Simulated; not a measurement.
# GeNH2 (quartet): SPW92, PBE, r2SCAN over a scan of the distance Ge1–N2, cc-pVDZ

How well do these functionals follow the top wave-function level for GeNH2 (quartet) over a scan of the distance Ge1–N2?

Method: cc-pVDZ, all electrons in the functionals; program: unnamed code, Gaussian basis.

The runs, in order: SPW92, PBE, r2SCAN, at 1.565 Å; 1.737 Å; 1.931 Å; 2.073 Å; 2.397 Å; 2.629 Å; 3.161 Å; 3.607 Å; 4.266 Å; 5.145 Å; 6.631 Å.

32 further runs of the same task are left out: 4 for a known fault of the program, 3 for a mislabelled method, 17 that didn't finish, 8 set aside as unsound or not needed.

## (1) What is computed

The geometry derives from a PBE0/def2-TZVP stationary point (not a proven minimum). One bond is set to the value named and the two fragments are kept rigid. No spin-orbit coupling is included. The filled d shell of Ge may be among the frozen orbitals whatever the setting's name suggests; the logs give the count.

4 atoms, charge 0, spin multiplicity 4.

Atoms are counted from 1 here; the program's logs count them from 0.

Bond lengths: Ge1–N2 1.931 Å, Ge1–H3 1.558 Å, N2–H4 1.027 Å. Angles: N2–Ge1–H3 110.8°, Ge1–N2–H4 110.3°.

Geometry (Å):

```xyz
4
GeH2N
Ge    0.0025    0.0446    0.3220
N    -0.0742   -0.1716   -1.5955
H     0.2844   -1.3181    1.0220
H     0.5668    0.4872   -2.0539
```

No dispersion term is added.

The geometry shown and the zero of energy belong to the point 1.931 Å. The yardstick, UCCSDT(Q), and other wave-function levels (R restricted, U unrestricted, valence and pair active spaces) come from earlier runs.

## (2) SPW92, 1.565 Å

in.yaml

```yaml
crystal:
  periodic: [false, false, false]
  atoms:
    - {symbol: Ge, position_ang: [0.000033, 0.037670, 0.260403]}
    - {symbol: N, position_ang: [-0.062123, -0.137521, -1.293518]}
    - {symbol: H, position_ang: [0.281970, -1.325033, 0.960449]}
    - {symbol: H, position_ang: [0.578903, 0.521258, -1.751900]}
basis:
  gaussian: {orbitals: cc-pVDZ}
magnetization: {spin_polarized: true, initial_magnetization: 3}
hamiltonian: {xc: {name: SPW92}}
```

The run is started by

```bash
$ dft run in.yaml --threads 1 --pin off --events-out ev --progress --plain --max-ram 2393MiB
```

Standard output, shortened:

```text
Functional definition: SPW92
  name "SPW92"
  cite "Dirac, Proc. Camb. Phil. Soc. 26, 376 (1930) doi:10.1017/S0305004100016108"
  cite "Slater, Phys. Rev. 81, 385 (1951) doi:10.1103/PhysRev.81.385"
  cite "Perdew & Wang, Phys. Rev. B 45, 13244 (1992) doi:10.1103/PhysRevB.45.13244"
[...]
554 factors; integrals over basis functions are off by at most 1.0e-3 eV
[...]
mean field -57934.49741745 eV, -2129.0535106784 hartree, gradient 4.3e-5 eV, S^2 3.752594; 1 other end points of the search recorded, 0 dependent functions left out
reference -57934.49744248 eV, -2129.0535115983 hartree; 22, 19 occupied and 29, 32 virtual orbitals, 554 factors
Total energy: -57934.49744248 eV, -2129.0535115983 hartree
```

It took 1.1 s on 1 thread of Arm Neoverse V1, shared host.

From the report: ⟨S²⟩ of the determinant 3.753 (pure quartet: 3.75).

## (3) SPW92, 1.737 Å

in.yaml

```yaml
crystal:
  periodic: [false, false, false]
  atoms:
    - {symbol: Ge, position_ang: [0.001190, 0.040931, 0.289324]}
    - {symbol: N, position_ang: [-0.067798, -0.153515, -1.435379]}
    - {symbol: H, position_ang: [0.283127, -1.321772, 0.989370]}
    - {symbol: H, position_ang: [0.573228, 0.505264, -1.893761]}
basis:
  gaussian: {orbitals: cc-pVDZ}
magnetization: {spin_polarized: true, initial_magnetization: 3}
hamiltonian: {xc: {name: SPW92}}
```

Same command.

Standard output, shortened:

```text
Functional definition: SPW92
  name "SPW92"
  cite "Dirac, Proc. Camb. Phil. Soc. 26, 376 (1930) doi:10.1017/S0305004100016108"
  cite "Slater, Phys. Rev. 81, 385 (1951) doi:10.1103/PhysRev.81.385"
  cite "Perdew & Wang, Phys. Rev. B 45, 13244 (1992) doi:10.1103/PhysRevB.45.13244"
[...]
551 factors; integrals over basis functions are off by at most 1.1e-3 eV
[...]
mean field -57935.98198981 eV, -2129.1080677066 hartree, gradient 8.3e-5 eV, S^2 3.752878; 1 other end points of the search recorded, 0 dependent functions left out
reference -57935.98201506 eV, -2129.1080686345 hartree; 22, 19 occupied and 29, 32 virtual orbitals, 551 factors
Total energy: -57935.98201506 eV, -2129.1080686345 hartree
```

It took 1.1 s on 1 thread of Arm Neoverse V1, shared host.

From the report: ⟨S²⟩ of the determinant 3.753 (pure quartet: 3.75).

## (4) SPW92, 1.931 Å

in.yaml

```yaml
crystal:
  periodic: [false, false, false]
  atoms:
    - {symbol: Ge, position_ang: [0.002496, 0.044611, 0.321966]}
    - {symbol: N, position_ang: [-0.074202, -0.171566, -1.595492]}
    - {symbol: H, position_ang: [0.284433, -1.318092, 1.022012]}
    - {symbol: H, position_ang: [0.566824, 0.487213, -2.053874]}
basis:
  gaussian: {orbitals: cc-pVDZ}
magnetization: {spin_polarized: true, initial_magnetization: 3}
hamiltonian: {xc: {name: SPW92}}
```

Same command.

Standard output, shortened:

```text
Functional definition: SPW92
  name "SPW92"
  cite "Dirac, Proc. Camb. Phil. Soc. 26, 376 (1930) doi:10.1017/S0305004100016108"
  cite "Slater, Phys. Rev. 81, 385 (1951) doi:10.1103/PhysRev.81.385"
  cite "Perdew & Wang, Phys. Rev. B 45, 13244 (1992) doi:10.1103/PhysRevB.45.13244"
[...]
551 factors; integrals over basis functions are off by at most 1.1e-3 eV
[...]
mean field -57936.38259439 eV, -2129.1227896534 hartree, gradient 7.4e-5 eV, S^2 3.753668; 1 other end points of the search recorded, 0 dependent functions left out
reference -57936.38261998 eV, -2129.1227905937 hartree; 22, 19 occupied and 29, 32 virtual orbitals, 551 factors
Total energy: -57936.38261998 eV, -2129.1227905937 hartree
```

Wall time 0.96 s (1 thread of Arm Neoverse V1, shared host).

From the report: ⟨S²⟩ of the determinant 3.754 (pure quartet: 3.75).

## (5) SPW92, 2.073 Å

in.yaml

```yaml
crystal:
  periodic: [false, false, false]
  atoms:
    - {symbol: Ge, position_ang: [0.003450, 0.047301, 0.345821]}
    - {symbol: N, position_ang: [-0.078882, -0.184758, -1.712503]}
    - {symbol: H, position_ang: [0.285387, -1.315402, 1.045867]}
    - {symbol: H, position_ang: [0.562144, 0.474021, -2.170885]}
basis:
  gaussian: {orbitals: cc-pVDZ}
magnetization: {spin_polarized: true, initial_magnetization: 3}
hamiltonian: {xc: {name: SPW92}}
```

The command is unchanged.

Standard output, shortened:

```text
Functional definition: SPW92
  name "SPW92"
  cite "Dirac, Proc. Camb. Phil. Soc. 26, 376 (1930) doi:10.1017/S0305004100016108"
  cite "Slater, Phys. Rev. 81, 385 (1951) doi:10.1103/PhysRev.81.385"
  cite "Perdew & Wang, Phys. Rev. B 45, 13244 (1992) doi:10.1103/PhysRevB.45.13244"
[...]
551 factors; integrals over basis functions are off by at most 1.1e-3 eV
[...]
mean field -57936.28426259 eV, -2129.1191760261 hartree, gradient 1.8e-5 eV, S^2 3.754754; 1 other end points of the search recorded, 0 dependent functions left out
reference -57936.28428816 eV, -2129.1191769661 hartree; 22, 19 occupied and 29, 32 virtual orbitals, 551 factors
Total energy: -57936.28428816 eV, -2129.1191769661 hartree
```

Run time: 0.99 s. Hardware: 1 thread of Arm Neoverse V1, shared host.

From the report: ⟨S²⟩ of the determinant 3.755 (pure quartet: 3.75).

From 1.931 Å: +0.098 eV.

## (6) SPW92, 2.397 Å

in.yaml

```yaml
crystal:
  periodic: [false, false, false]
  atoms:
    - {symbol: Ge, position_ang: [0.005629, 0.053443, 0.400301]}
    - {symbol: N, position_ang: [-0.089571, -0.214885, -1.979730]}
    - {symbol: H, position_ang: [0.287566, -1.309260, 1.100347]}
    - {symbol: H, position_ang: [0.551455, 0.443894, -2.438112]}
basis:
  gaussian: {orbitals: cc-pVDZ}
magnetization: {spin_polarized: true, initial_magnetization: 3}
hamiltonian: {xc: {name: SPW92}}
```

Same command.

Standard output, shortened:

```text
Functional definition: SPW92
  name "SPW92"
  cite "Dirac, Proc. Camb. Phil. Soc. 26, 376 (1930) doi:10.1017/S0305004100016108"
  cite "Slater, Phys. Rev. 81, 385 (1951) doi:10.1103/PhysRev.81.385"
  cite "Perdew & Wang, Phys. Rev. B 45, 13244 (1992) doi:10.1103/PhysRevB.45.13244"
[...]
551 factors; integrals over basis functions are off by at most 1.1e-3 eV
[...]
mean field -57935.68606551 eV, -2129.0971926892 hartree, gradient 8.2e-6 eV, S^2 3.759344; 2 other end points of the search recorded, 0 dependent functions left out
reference -57935.68609155 eV, -2129.0971936460 hartree; 22, 19 occupied and 29, 32 virtual orbitals, 551 factors
Total energy: -57935.68609155 eV, -2129.0971936460 hartree
```

Wall time 1.2 s (1 thread of Arm Neoverse V1, shared host).

From the report: ⟨S²⟩ of the determinant 3.759 (pure quartet: 3.75).

From 1.931 Å: +0.697 eV.

## (7) SPW92, 2.629 Å

in.yaml

```yaml
crystal:
  periodic: [false, false, false]
  atoms:
    - {symbol: Ge, position_ang: [0.007190, 0.057841, 0.439311]}
    - {symbol: N, position_ang: [-0.097225, -0.236458, -2.171077]}
    - {symbol: H, position_ang: [0.289127, -1.304862, 1.139357]}
    - {symbol: H, position_ang: [0.543801, 0.422321, -2.629459]}
basis:
  gaussian: {orbitals: cc-pVDZ}
magnetization: {spin_polarized: true, initial_magnetization: 3}
hamiltonian: {xc: {name: SPW92}}
```

Same command.

Standard output, shortened:

```text
Functional definition: SPW92
  name "SPW92"
  cite "Dirac, Proc. Camb. Phil. Soc. 26, 376 (1930) doi:10.1017/S0305004100016108"
  cite "Slater, Phys. Rev. 81, 385 (1951) doi:10.1103/PhysRev.81.385"
  cite "Perdew & Wang, Phys. Rev. B 45, 13244 (1992) doi:10.1103/PhysRevB.45.13244"
[...]
551 factors; integrals over basis functions are off by at most 1.1e-3 eV
[...]
mean field -57935.26331945 eV, -2129.0816570580 hartree, gradient 6.5e-5 eV, S^2 3.762540; 4 other end points of the search recorded, 0 dependent functions left out
reference -57935.26334560 eV, -2129.0816580187 hartree; 22, 19 occupied and 29, 32 virtual orbitals, 551 factors
Total energy: -57935.26334560 eV, -2129.0816580187 hartree
```

It took 1.5 s on 1 thread of Arm Neoverse V1, shared host.

From the report: ⟨S²⟩ of the determinant 3.763 (pure quartet: 3.75).

From 1.931 Å: +1.119 eV.

## (8) SPW92, 3.161 Å

in.yaml

```yaml
crystal:
  periodic: [false, false, false]
  atoms:
    - {symbol: Ge, position_ang: [0.010768, 0.067926, 0.528765]}
    - {symbol: N, position_ang: [-0.114776, -0.285927, -2.609857]}
    - {symbol: H, position_ang: [0.292705, -1.294777, 1.228811]}
    - {symbol: H, position_ang: [0.526250, 0.372852, -3.068239]}
basis:
  gaussian: {orbitals: cc-pVDZ}
magnetization: {spin_polarized: true, initial_magnetization: 3}
hamiltonian: {xc: {name: SPW92}}
```

Same command.

Standard output, shortened:

```text
Functional definition: SPW92
  name "SPW92"
  cite "Dirac, Proc. Camb. Phil. Soc. 26, 376 (1930) doi:10.1017/S0305004100016108"
  cite "Slater, Phys. Rev. 81, 385 (1951) doi:10.1103/PhysRev.81.385"
  cite "Perdew & Wang, Phys. Rev. B 45, 13244 (1992) doi:10.1103/PhysRevB.45.13244"
[...]
551 factors; integrals over basis functions are off by at most 1.2e-3 eV
[...]
mean field -57934.67721556 eV, -2129.0601181373 hartree, gradient 1.5e-5 eV, S^2 3.759374; 5 other end points of the search recorded, 0 dependent functions left out
reference -57934.67724201 eV, -2129.0601191091 hartree; 22, 19 occupied and 29, 32 virtual orbitals, 551 factors
Total energy: -57934.67724201 eV, -2129.0601191091 hartree
```

Wall time 1.7 s (1 thread of Arm Neoverse V1, shared host).

From the report: ⟨S²⟩ of the determinant 3.759 (pure quartet: 3.75).

From 1.931 Å: +1.705 eV.

## (9) SPW92, 3.607 Å

in.yaml

```yaml
crystal:
  periodic: [false, false, false]
  atoms:
    - {symbol: Ge, position_ang: [0.013768, 0.076381, 0.603759]}
    - {symbol: N, position_ang: [-0.129490, -0.327399, -2.977706]}
    - {symbol: H, position_ang: [0.295705, -1.286322, 1.303805]}
    - {symbol: H, position_ang: [0.511536, 0.331380, -3.436088]}
basis:
  gaussian: {orbitals: cc-pVDZ}
magnetization: {spin_polarized: true, initial_magnetization: 3}
hamiltonian: {xc: {name: SPW92}}
```

Same command.

Standard output, shortened:

```text
Functional definition: SPW92
  name "SPW92"
  cite "Dirac, Proc. Camb. Phil. Soc. 26, 376 (1930) doi:10.1017/S0305004100016108"
  cite "Slater, Phys. Rev. 81, 385 (1951) doi:10.1103/PhysRev.81.385"
  cite "Perdew & Wang, Phys. Rev. B 45, 13244 (1992) doi:10.1103/PhysRevB.45.13244"
[...]
553 factors; integrals over basis functions are off by at most 1.2e-3 eV
[...]
mean field -57934.47053628 eV, -2129.0525228137 hartree, gradient 3.7e-6 eV, S^2 3.756136; 5 other end points of the search recorded, 0 dependent functions left out
reference -57934.47056400 eV, -2129.0525238323 hartree; 22, 19 occupied and 29, 32 virtual orbitals, 553 factors
Total energy: -57934.47056400 eV, -2129.0525238323 hartree
```

It took 1.8 s on 1 thread of Arm Neoverse V1, shared host.

From the report: ⟨S²⟩ of the determinant 3.756 (pure quartet: 3.75).

From 1.931 Å: +1.912 eV.

## (10) SPW92, 4.266 Å

in.yaml

```yaml
crystal:
  periodic: [false, false, false]
  atoms:
    - {symbol: Ge, position_ang: [0.018200, 0.088874, 0.714568]}
    - {symbol: N, position_ang: [-0.151231, -0.388677, -3.521231]}
    - {symbol: H, position_ang: [0.300137, -1.273829, 1.414614]}
    - {symbol: H, position_ang: [0.489795, 0.270102, -3.979613]}
basis:
  gaussian: {orbitals: cc-pVDZ}
magnetization: {spin_polarized: true, initial_magnetization: 3}
hamiltonian: {xc: {name: SPW92}}
```

Launched as before.

Standard output, shortened:

```text
Functional definition: SPW92
  name "SPW92"
  cite "Dirac, Proc. Camb. Phil. Soc. 26, 376 (1930) doi:10.1017/S0305004100016108"
  cite "Slater, Phys. Rev. 81, 385 (1951) doi:10.1103/PhysRev.81.385"
  cite "Perdew & Wang, Phys. Rev. B 45, 13244 (1992) doi:10.1103/PhysRevB.45.13244"
[...]
552 factors; integrals over basis functions are off by at most 1.2e-3 eV
[...]
mean field -57934.34980469 eV, -2129.0480860096 hartree, gradient 5.3e-6 eV, S^2 3.755375; 6 other end points of the search recorded, 0 dependent functions left out
reference -57934.34983386 eV, -2129.0480870817 hartree; 22, 19 occupied and 29, 32 virtual orbitals, 552 factors
Total energy: -57934.34983386 eV, -2129.0480870817 hartree
```

Wall time 2.5 s (1 thread of Arm Neoverse V1, shared host).

From the report: ⟨S²⟩ of the determinant 3.755 (pure quartet: 3.75).

From 1.931 Å: +2.033 eV.

## (11) SPW92, 5.145 Å

in.yaml

```yaml
crystal:
  periodic: [false, false, false]
  atoms:
    - {symbol: Ge, position_ang: [-0.128570, 0.463955, 2.493872]}
    - {symbol: N, position_ang: [-0.332912, -0.111993, -2.614704]}
    - {symbol: H, position_ang: [0.153367, -0.898748, 3.193918]}
    - {symbol: H, position_ang: [0.308114, 0.546786, -3.073086]}
basis:
  gaussian: {orbitals: cc-pVDZ}
magnetization: {spin_polarized: true, initial_magnetization: 3}
hamiltonian: {xc: {name: SPW92}}
```

Launched as before.

Standard output, shortened:

```text
Functional definition: SPW92
  name "SPW92"
  cite "Dirac, Proc. Camb. Phil. Soc. 26, 376 (1930) doi:10.1017/S0305004100016108"
  cite "Slater, Phys. Rev. 81, 385 (1951) doi:10.1103/PhysRev.81.385"
  cite "Perdew & Wang, Phys. Rev. B 45, 13244 (1992) doi:10.1103/PhysRevB.45.13244"
[...]
551 factors; integrals over basis functions are off by at most 1.2e-3 eV
[...]
mean field -57934.30432324 eV, -2129.0464145972 hartree, gradient 2.6e-6 eV, S^2 3.755295; 3 other end points of the search recorded, 0 dependent functions left out
reference -57934.30435298 eV, -2129.0464156902 hartree; 22, 19 occupied and 29, 32 virtual orbitals, 551 factors
Total energy: -57934.30435298 eV, -2129.0464156902 hartree
```

Wall time 1.7 s (1 thread of Arm Neoverse V1, shared host).

From the report: ⟨S²⟩ of the determinant 3.755 (pure quartet: 3.75).

From 1.931 Å: +2.078 eV.

## (12) SPW92, 6.631 Å

in.yaml

```yaml
crystal:
  periodic: [false, false, false]
  atoms:
    - {symbol: Ge, position_ang: [-0.099060, 0.547129, 3.231612]}
    - {symbol: N, position_ang: [-0.362421, -0.195167, -3.352444]}
    - {symbol: H, position_ang: [0.182877, -0.815574, 3.931658]}
    - {symbol: H, position_ang: [0.278605, 0.463612, -3.810826]}
basis:
  gaussian: {orbitals: cc-pVDZ}
magnetization: {spin_polarized: true, initial_magnetization: 3}
hamiltonian: {xc: {name: SPW92}}
```

The command is unchanged.

Standard output, shortened:

```text
Functional definition: SPW92
  name "SPW92"
  cite "Dirac, Proc. Camb. Phil. Soc. 26, 376 (1930) doi:10.1017/S0305004100016108"
  cite "Slater, Phys. Rev. 81, 385 (1951) doi:10.1103/PhysRev.81.385"
  cite "Perdew & Wang, Phys. Rev. B 45, 13244 (1992) doi:10.1103/PhysRevB.45.13244"
[...]
551 factors; integrals over basis functions are off by at most 1.2e-3 eV
[...]
mean field -57934.29261323 eV, -2129.0459842621 hartree, gradient 5.2e-6 eV, S^2 3.755293; 3 other end points of the search recorded, 0 dependent functions left out
reference -57934.29264596 eV, -2129.0459854652 hartree; 22, 19 occupied and 29, 32 virtual orbitals, 551 factors
Total energy: -57934.29264596 eV, -2129.0459854652 hartree
```

Run time: 2.3 s. Hardware: 1 thread of Arm Neoverse V1, shared host.

From the report: ⟨S²⟩ of the determinant 3.755 (pure quartet: 3.75).

From 1.931 Å: +2.090 eV.

(Part 1 of 3 ends here.)
